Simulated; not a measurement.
# CaIn2Au: one candidate structure

Where does CaIn2Au go from the start given, structure reported for this formula (Cmcm, No. 63)?

Method: DFT r2SCAN, scalar-relativistic, plane waves, PAW.

**1. The starting structure**

The structure is orthorhombic, space group Cmcm (No. 63). Conventional cell: a = 4.564 Å, b = 10.748 Å, c = 7.597 Å, α = 90.00°, β = 90.00°, γ = 90.00°. Ca (site symmetry m2m) is surrounded by 3 Au at 3.07 to 3.24 Å and 10 In at 3.30 to 3.55 Å. In (site symmetry m) has 3 Au at 2.82 to 2.85 Å and 2 In at 3.02 Å in its first shell of neighbours. Au (site symmetry m2m) is surrounded by 6 In at 2.82 to 2.85 Å and 1 Ca at 3.07 Å.

Coordinates:

```xyz
8
Lattice="2.2818 -5.3740 0.0000 2.2818 5.3740 0.0000 0.0000 0.0000 7.5969" Properties=species:S:1:pos:R:3 pbc="T T T"
Ca    2.2818   -4.5732    5.6977
Ca    2.2818    4.5732    1.8992
In    2.2818   -1.4598    4.1881
In    2.2818    1.4598    0.3896
In    2.2818    1.4598    3.4088
In    2.2818   -1.4598    7.2073
Au    2.2818    3.1000    5.6977
Au    2.2818   -3.1000    1.8992
```

**2. A first look at the start**

The input, input.yaml:

```yaml
crystal:
  lattice:
    - [2.28175, -5.374, 0.0]
    - [2.28175, 5.374, 0.0]
    - [0.0, 0.0, 7.5969]
  atoms:
    - { symbol: Ca, position: [0.92549, 0.07451, 0.75] }
    - { symbol: Ca, position: [0.07451, 0.92549, 0.25] }
    - { symbol: In, position: [0.63582, 0.36418, 0.55129] }
    - { symbol: In, position: [0.36418, 0.63582, 0.05129] }
    - { symbol: In, position: [0.36418, 0.63582, 0.44871] }
    - { symbol: In, position: [0.63582, 0.36418, 0.94871] }
    - { symbol: Au, position: [0.21157, 0.78843, 0.75] }
    - { symbol: Au, position: [0.78843, 0.21157, 0.25] }
basis:
  ecutwfc: 500
kpoints:
  mp_grid: { grid: [4, 4, 4] }
hamiltonian:
  xc: r2scan
scf:
  occupations: { method: gaussian, width: 0.1 }
  lower_state_search: "off"
output:
  forces: true
  stress: true
  eigenvalues: true
```

Launch:

```console
dft run input.yaml --threads 1 --pin off --max-ram 2560MiB --backend cpu --events-out ev --progress --plain --runs-dir out
```

The log of the run (excerpt; [...] marks lines left out):

```text
Warning: RAYON_NUM_THREADS=1 ignored (pool sized by the plan → 1); use --threads N
[...]
Pseudopotentials: kind: paw
Pseudopotential: Ca, paw, valence charge 10, recommended cutoff 500 eV (meta_gga), Ca.paw
Pseudopotential: In, paw, valence charge 13, recommended cutoff 500 eV (meta_gga), In.paw
Pseudopotential: Au, paw, valence charge 19, recommended cutoff 500 eV (meta_gga), Au.paw
Functional definition: r2SCAN
[...]
Crystal: 8 atoms, lattice volume = 186.308 Å³
Basis set: ecut = 500 eV, 4737 PW (Γ), exchange–correlation on 180×180×240 points (64 copies of the dense FFT grid, shifted against one another)
Bands: 66, of which v1, the nominal top of the filled ones, is band 55 counted from 1 (54 counted from 0)
[...]
Entropy (-TS):   -0.005268 eV (-0.658 meV/atom)
Fermi energy:    12.125775 eV
[...]
--- Forces (eV/Å), atoms counted from 1 ---
  atom   1  Ca     0.00000000     0.01125861     0.00000000
  atom   2  Ca    -0.00000000    -0.01125861    -0.00000000
  atom   3  In     0.00000000     0.00740470    -0.04000827
  atom   4  In    -0.00000000    -0.00740470    -0.04000827
  atom   5  In    -0.00000000    -0.00740470     0.04000827
  atom   6  In     0.00000000     0.00740470     0.04000827
  atom   7  Au    -0.00000000     0.00990735     0.00000000
  atom   8  Au     0.00000000    -0.00990735    -0.00000000
[...]
--- Stress (GPa, compression-positive) ---
        0.839001       0.000000       0.000000
        0.000000       1.403816      -0.000000
        0.000000      -0.000000       0.852666
  P = ⅓ Tr σ = 1.0318 GPa (10.318 kbar)
--- Band table (eV; the first three rows and the last of 21) ---
[...]
```

It took 33 s on 1 thread of Arm Neoverse V2, shared host; peak memory 1.1 GiB.

From the probe: pressure 1.0 GPa, largest force 0.04 eV/Å, gap on this mesh none (metal). The gap decides the next run's mesh: 10×10×6 points.

(Continued in part 2 of 3.)
